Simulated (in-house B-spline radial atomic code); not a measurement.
**Md⁶⁶⁺: excited configurations**

How much energy does it take to promote electrons of Md⁶⁶⁺ to other shells? Each configuration is solved by itself and compared with the reference.

The numbers are computed with in-house B-spline radial atomic code version 1 (Dirac-Hartree-Fock, average of configuration, Fermi nucleus, basis-set limit), except any that are marked as measured or tabulated.

## (1) Starting point

- element: mendelevium (Z = 101)
- charge: +66
- electrons: 35
- configuration: [Ar] 3d10 4s2 4p5
- Hamiltonian: Dirac-Coulomb
- nucleus: Fermi, rms radius 5.892 fm

The outer shells:

[Ar] 3d10 4s2 4p5
```
[Ar] core
3d [↑↓][↑↓][↑↓][↑↓][↑↓]
4s [↑↓]
4p [↑↓][↑↓][↑ ]
```

The boxes draw the filling by Hund's rule, which heavy ions in jj coupling don't follow; these runs average over all states of the configuration.

Settings of the run:

```ini
Z = 101
electrons = 35.0
configuration = [Ar] 3d10 4s2 4p5
hamiltonian = dirac
method = hf
spin_polarised = False
nucleus = fermi
rms_radius = 5.892056891708521
mass_number = 258
atomic_mass = 258.098433634
speed_of_light = 137.035999084
```

From the earlier run of the reference: total energy -31978.005022 hartree. Levels, eight at most:

| orbital | occupation | energy (eV) | <r> (bohr) |
| --- | --- | --- | --- |
| 3s1/2 | 2 | -11505.6 | 0.1253 |
| 3p1/2 | 2 | -11088.0 | 0.1170 |
| 3p3/2 | 4 | -9562.01 | 0.1361 |
| 3d3/2 | 4 | -8940.19 | 0.1167 |
| 3d5/2 | 6 | -8647.71 | 0.1221 |
| 4s1/2 | 2 | -5527.64 | 0.2513 |
| 4p1/2 | 1.66667 | -5331.74 | 0.2458 |
| 4p3/2 | 3.33333 | -4810.47 | 0.2731 |

## (2) Configuration [Ar] 3d10 4s2 4p4 5d1

Changes to the settings of step 1:

```diff
@@ -2,3 +2,3 @@
 electrons = 35.0
-configuration = [Ar] 3d10 4s2 4p5
+configuration = [Ar] 3d10 4s2 4p4 5d1
 hamiltonian = dirac
```

Main fields of the result record, rounded:

```text
{
  "status": "converged",
  "iterations": 8,
  "energy [hartree]": {"total": -31896.0176019, "kinetic": 42353.1092965, "nuclear": -78955.9663132, "coulomb": 5087.98680936, "exact_exchange": -381.147394617},
  "breit [hartree]": {"gaunt": 55.98104, "retardation": -5.615565, "frequency_dependence": -1.563221},
  "qed [hartree]": {"self_energy": 51.50176, "uehling": -15.02341, "wichmann_kroll": 0.8802973},
  "recoil [hartree]": 0.03931204,
  "total_with_corrections [hartree]": -31809.8173957,
  "orbitals [hartree, bohr; first row names the columns]": [
    ["name", "occ", "eps", "<r>"],
    ["1s1/2", 2.0, -5546.7167, 0.011811],
    ["2s1/2", 2.0, -1206.718, 0.048563],
    ["2p1/2", 2.0, -1172.2555, 0.038769],
    ["2p3/2", 4.0, -945.0545, 0.050209],
    ["3s1/2", 2.0, -424.22286, 0.12529],
    ["3p1/2", 2.0, -408.87896, 0.117],
    ["3p3/2", 4.0, -352.7455, 0.13604],
    ["3d3/2", 4.0, -329.99095, 0.11658],
    ["3d5/2", 6.0, -319.22614, 0.12205],
    ["4s1/2", 2.0, -203.83972, 0.25077],
    ["4p1/2", 1.3333, -196.88292, 0.24523],
    ["4p3/2", 2.6667, -177.64726, 0.27242],
    ["5d3/2", 0.4, -102.20521, 0.44856],
    ["5d5/2", 0.6, -100.45877, 0.45722]
  ],
  "sum_r [bohr^k]": {"-1": 782.0652, "1": 4.635208, "2": 1.035386},
  "energy_minus_base [hartree]": 81.9874203,
  "energy_minus_base_with_corrections [hartree]": 81.7536426
}
```

Run time: 0.43 s. Hardware: 1 thread, shared host.

energy_minus_base is the energy less that of the reference run.

## (3) [Ar] 3d10 4s2 4p4 5s1

Changes to the settings of step 2:

```diff
@@ -2,3 +2,3 @@
 electrons = 35.0
-configuration = [Ar] 3d10 4s2 4p4 5d1
+configuration = [Ar] 3d10 4s2 4p4 5s1
 hamiltonian = dirac
```

Results of the run:

```text
{
  "status": "converged",
  "iterations": 8,
  "energy [hartree]": {"total": -31913.9010146, "kinetic": 42401.4034437, "nuclear": -79025.8729596, "coulomb": 5092.13829007, "exact_exchange": -381.569788741},
  "breit [hartree]": {"gaunt": 56.03589, "retardation": -5.619399, "frequency_dependence": -1.560866},
  "qed [hartree]": {"self_energy": 51.62371, "uehling": -15.06117, "wichmann_kroll": 0.8823446},
  "recoil [hartree]": 0.03939749,
  "total_with_corrections [hartree]": -31827.5611102,
  "orbitals [hartree, bohr; first row names the columns]": [
    ["name", "occ", "eps", "<r>"],
    ["1s1/2", 2.0, -5546.4398, 0.011811],
    ["2s1/2", 2.0, -1206.6383, 0.048562],
    ["2p1/2", 2.0, -1172.1163, 0.03877],
    ["2p3/2", 4.0, -944.94297, 0.05021],
    ["3s1/2", 2.0, -424.15788, 0.12527],
    ["3p1/2", 2.0, -408.77679, 0.11699],
    ["3p3/2", 4.0, -352.64022, 0.13603],
    ["3d3/2", 4.0, -329.88239, 0.11658],
    ["3d5/2", 6.0, -319.11665, 0.12205],
    ["4s1/2", 2.0, -203.80316, 0.25074],
    ["4p1/2", 1.3333, -196.78369, 0.24525],
    ["4p3/2", 2.6667, -177.55731, 0.27252],
    ["5s1/2", 1.0, -119.04127, 0.42353]
  ],
  "sum_r [bohr^k]": {"-1": 782.7582, "1": 4.605118, "2": 1.003013},
  "energy_minus_base [hartree]": 64.1040076,
  "energy_minus_base_with_corrections [hartree]": 64.0099281
}
```

Wall time 0.45 s (1 thread, shared host).

Radial density 4πr²n(r) and radial functions P(r) = rR(r):

| r (bohr) | 4πr²n | 4p3/2 | 5s1/2 |
| --- | --- | --- | --- |
| 0.00109 | 42.88 | 0.0120 | 0.3055 |
| 0.00160 | 65.41 | 0.0239 | 0.3695 |
| 0.00234 | 94.51 | 0.0466 | 0.4296 |
| 0.00341 | 127.0 | 0.0888 | 0.4701 |
| 0.00499 | 155.1 | 0.1657 | 0.4644 |
| 0.00729 | 166.4 | 0.2965 | 0.3732 |
| 0.0107 | 155.6 | 0.5025 | 0.1533 |
| 0.0156 | 142.5 | 0.7681 | -0.1912 |
| 0.0228 | 161.4 | 1.0078 | -0.5617 |
| 0.0333 | 195.1 | 0.9852 | -0.6795 |
| 0.0487 | 173.7 | 0.3815 | -0.2181 |
| 0.0711 | 149.1 | -0.7660 | 0.6657 |
| 0.104 | 178.5 | -1.4480 | 0.8543 |
| 0.152 | 110.7 | -0.2655 | -0.4819 |
| 0.222 | 49.12 | 1.8691 | -1.2115 |
| 0.325 | 22.46 | 2.0062 | 0.8372 |
| 0.475 | 5.104 | 0.6206 | 1.8778 |
| 0.694 | 0.3350 | 0.0461 | 0.5722 |
| 1.01 | 0.0008985 | 0.0005 | 0.0299 |
| 1.48 | 2.117e-08 | 0.0000 | 0.0001 |

On the record's full grid the radial density has clear maxima near r = 0.0073, 0.033, 0.10 bohr.

X-ray form factor of the spherical density:

| sinθ/λ (1/Å) | f (electrons) |
| --- | --- |
| 0 | 35.000 |
| 0.1 | 34.926 |
| 0.2 | 34.707 |
| 0.3 | 34.349 |
| 0.4 | 33.863 |
| 0.6 | 32.559 |
| 0.8 | 30.926 |
| 1 | 29.099 |
| 1.4 | 25.321 |
| 1.8 | 21.827 |
| 2.5 | 16.844 |
| 4 | 10.043 |
| 6 | 5.921 |

## (4) Run with [Ne] 3s2 3p5 3d10 4s2 4p5 8d1

Changes to the settings of step 3:

```diff
@@ -2,3 +2,3 @@
 electrons = 35.0
-configuration = [Ar] 3d10 4s2 4p4 5s1
+configuration = [Ne] 3s2 3p5 3d10 4s2 4p5 8d1
 hamiltonian = dirac
```

Results of the run:

```text
{
  "status": "converged",
  "iterations": 14,
  "energy [hartree]": {"total": -31646.1582533, "kinetic": 42054.3707629, "nuclear": -78270.2920284, "coulomb": 4940.81423285, "exact_exchange": -371.051220718},
  "breit [hartree]": {"gaunt": 55.28499, "retardation": -5.526543, "frequency_dependence": -1.536224},
  "qed [hartree]": {"self_energy": 51.43425, "uehling": -15.01807, "wichmann_kroll": 0.8797746},
  "recoil [hartree]": 0.03930596,
  "total_with_corrections [hartree]": -31560.6007703,
  "orbitals [hartree, bohr; first row names the columns]": [
    ["name", "occ", "eps", "<r>"],
    ["1s1/2", 2.0, -5553.2303, 0.01181],
    ["2s1/2", 2.0, -1212.1701, 0.04854],
    ["2p1/2", 2.0, -1177.8621, 0.038782],
    ["2p3/2", 4.0, -950.41024, 0.050229],
    ["3s1/2", 2.0, -427.68359, 0.12501],
    ["3p1/2", 1.6667, -386.71714, 0.1082],
    ["3p3/2", 3.3333, -332.44736, 0.1256],
    ["3d3/2", 4.0, -333.92267, 0.11614],
    ["3d5/2", 6.0, -323.08922, 0.12156],
    ["4s1/2", 2.0, -206.32543, 0.24975],
    ["4p1/2", 1.6667, -225.52052, 0.25251],
    ["4p3/2", 3.3333, -203.89784, 0.28099],
    ["8d3/2", 0.4, -38.009625, 1.2778],
    ["8d5/2", 0.6, -37.613295, 1.2917]
  ],
  "sum_r [bohr^k]": {"-1": 775.2763, "1": 5.5852, "2": 2.708839},
  "energy_minus_base [hartree]": 331.846769,
  "energy_minus_base_with_corrections [hartree]": 330.970268
}
```

Run time: 0.76 s. Hardware: 1 thread, shared host.

## (5) Run with [Ar] 3d9 4s2 4p5 5f1

Changes to the settings of step 4:

```diff
@@ -2,3 +2,3 @@
 electrons = 35.0
-configuration = [Ne] 3s2 3p5 3d10 4s2 4p5 8d1
+configuration = [Ar] 3d9 4s2 4p5 5f1
 hamiltonian = dirac
```

Results of the run:

```text
{
  "status": "converged",
  "iterations": 8,
  "energy [hartree]": {"total": -31751.7652949, "kinetic": 42234.7432857, "nuclear": -78605.9482072, "coulomb": 4992.97344008, "exact_exchange": -373.533813399},
  "breit [hartree]": {"gaunt": 55.75623, "retardation": -5.59243, "frequency_dependence": -1.576033},
  "qed [hartree]": {"self_energy": 51.56259, "uehling": -15.03642, "wichmann_kroll": 0.8811657},
  "recoil [hartree]": 0.03936645,
  "total_with_corrections [hartree]": -31665.7308273,
  "orbitals [hartree, bohr; first row names the columns]": [
    ["name", "occ", "eps", "<r>"],
    ["1s1/2", 2.0, -5550.4711, 0.011811],
    ["2s1/2", 2.0, -1210.6638, 0.048549],
    ["2p1/2", 2.0, -1176.2341, 0.038756],
    ["2p3/2", 4.0, -948.95861, 0.050178],
    ["3s1/2", 2.0, -426.61955, 0.12499],
    ["3p1/2", 2.0, -411.39502, 0.11667],
    ["3p3/2", 4.0, -354.90987, 0.13561],
    ["3d3/2", 3.6, -332.76143, 0.11609],
    ["3d5/2", 5.4, -321.89846, 0.12152],
    ["4s1/2", 2.0, -204.9525, 0.24991],
    ["4p1/2", 1.6667, -197.82418, 0.24429],
    ["4p3/2", 3.3333, -178.39674, 0.27139],
    ["5f5/2", 0.42857, -95.962155, 0.43252],
    ["5f7/2", 0.57143, -95.370371, 0.43612]
  ],
  "sum_r [bohr^k]": {"-1": 778.5999, "1": 4.745036, "2": 1.072964},
  "energy_minus_base [hartree]": 226.239727,
  "energy_minus_base_with_corrections [hartree]": 225.840211
}
```

Wall time 0.55 s (1 thread, shared host).

## (6) Configuration [Ar] 3d10 4s1 4p5 7d1

Changes to the settings of step 5:

```diff
@@ -2,3 +2,3 @@
 electrons = 35.0
-configuration = [Ar] 3d9 4s2 4p5 5f1
+configuration = [Ar] 3d10 4s1 4p5 7d1
 hamiltonian = dirac
```

Results of the run:

```text
{
  "status": "converged",
  "iterations": 8,
  "energy [hartree]": {"total": -31824.6813326, "kinetic": 42238.3701925, "nuclear": -78722.3263223, "coulomb": 5038.2174606, "exact_exchange": -378.942663316},
  "breit [hartree]": {"gaunt": 55.96481, "retardation": -5.617349, "frequency_dependence": -1.582239},
  "qed [hartree]": {"self_energy": 51.27334, "uehling": -14.94632, "wichmann_kroll": 0.8762547},
  "recoil [hartree]": 0.03911007,
  "total_with_corrections [hartree]": -31738.6737284,
  "orbitals [hartree, bohr; first row names the columns]": [
    ["name", "occ", "eps", "<r>"],
    ["1s1/2", 2.0, -5548.3057, 0.011811],
    ["2s1/2", 2.0, -1208.2051, 0.048568],
    ["2p1/2", 2.0, -1173.8572, 0.038766],
    ["2p3/2", 4.0, -946.63221, 0.050205],
    ["3s1/2", 2.0, -425.53768, 0.12537],
    ["3p1/2", 2.0, -410.35224, 0.11695],
    ["3p3/2", 4.0, -354.16761, 0.13596],
    ["3d3/2", 4.0, -331.43921, 0.11653],
    ["3d5/2", 6.0, -320.66117, 0.12199],
    ["4s1/2", 1.0, -205.38633, 0.25042],
    ["4p1/2", 1.6667, -197.82453, 0.24501],
    ["4p3/2", 3.3333, -178.52602, 0.27224],
    ["7d3/2", 0.4, -50.146318, 0.95797],
    ["7d5/2", 0.6, -49.547303, 0.97015]
  ],
  "sum_r [bohr^k]": {"-1": 779.75, "1": 5.157211, "2": 1.856288},
  "energy_minus_base [hartree]": 153.32369,
  "energy_minus_base_with_corrections [hartree]": 152.89731
}
```

Wall time 0.47 s (1 thread, shared host).

## (7) All configurations in order

| net move | configuration | energy above the reference (eV) | with Breit, QED, recoil (eV) | largest <r> (bohr) |
| --- | --- | --- | --- | --- |
| 4p → 5s | [Ar] 3d10 4s2 4p4 5s1 | 1744.36 | 1741.80 | 0.424 |
| 4p → 5d | [Ar] 3d10 4s2 4p4 5d1 | 2230.99 | 2224.63 | 0.457 |
| 4s → 7d | [Ar] 3d10 4s1 4p5 7d1 | 4172.15 | 4160.55 | 0.970 |
| 3d → 5f | [Ar] 3d9 4s2 4p5 5f1 | 6156.30 | 6145.43 | 0.436 |
| 3p → 8d | [Ne] 3s2 3p5 3d10 4s2 4p5 8d1 | 9030.01 | 9006.16 | 1.29 |

Quantum defects of the promoted electron, δ = n − ζ/√(−2ε) with ζ = 67 and ε its orbital energy in hartree:

| promotion | δ |
| --- | --- |
| 4p → 5s | 0.658 |
| 4p → 5d | 0.290 |
| 4s → 7d | 0.286 |
| 3d → 5f | 0.155 |
| 3p → 8d | 0.291 |

The lowest of them is 4p → 5s at 1744.36 eV and the highest 3p → 8d at 9030.01 eV. Koopmans' estimate of the ionisation threshold is 4810.47 eV; 2 configurations exceed it by over 2 % and could autoionise. Of those tabulated, the defect is largest for 5s (0.66) and least for 5f (0.16); at this charge much of the defect is relativistic. Two partly filled shells share a symmetry and can mix in the average, which may lower the energy, for: 3p → 8d. These are averages over configurations, without correlation, not spectroscopic levels.
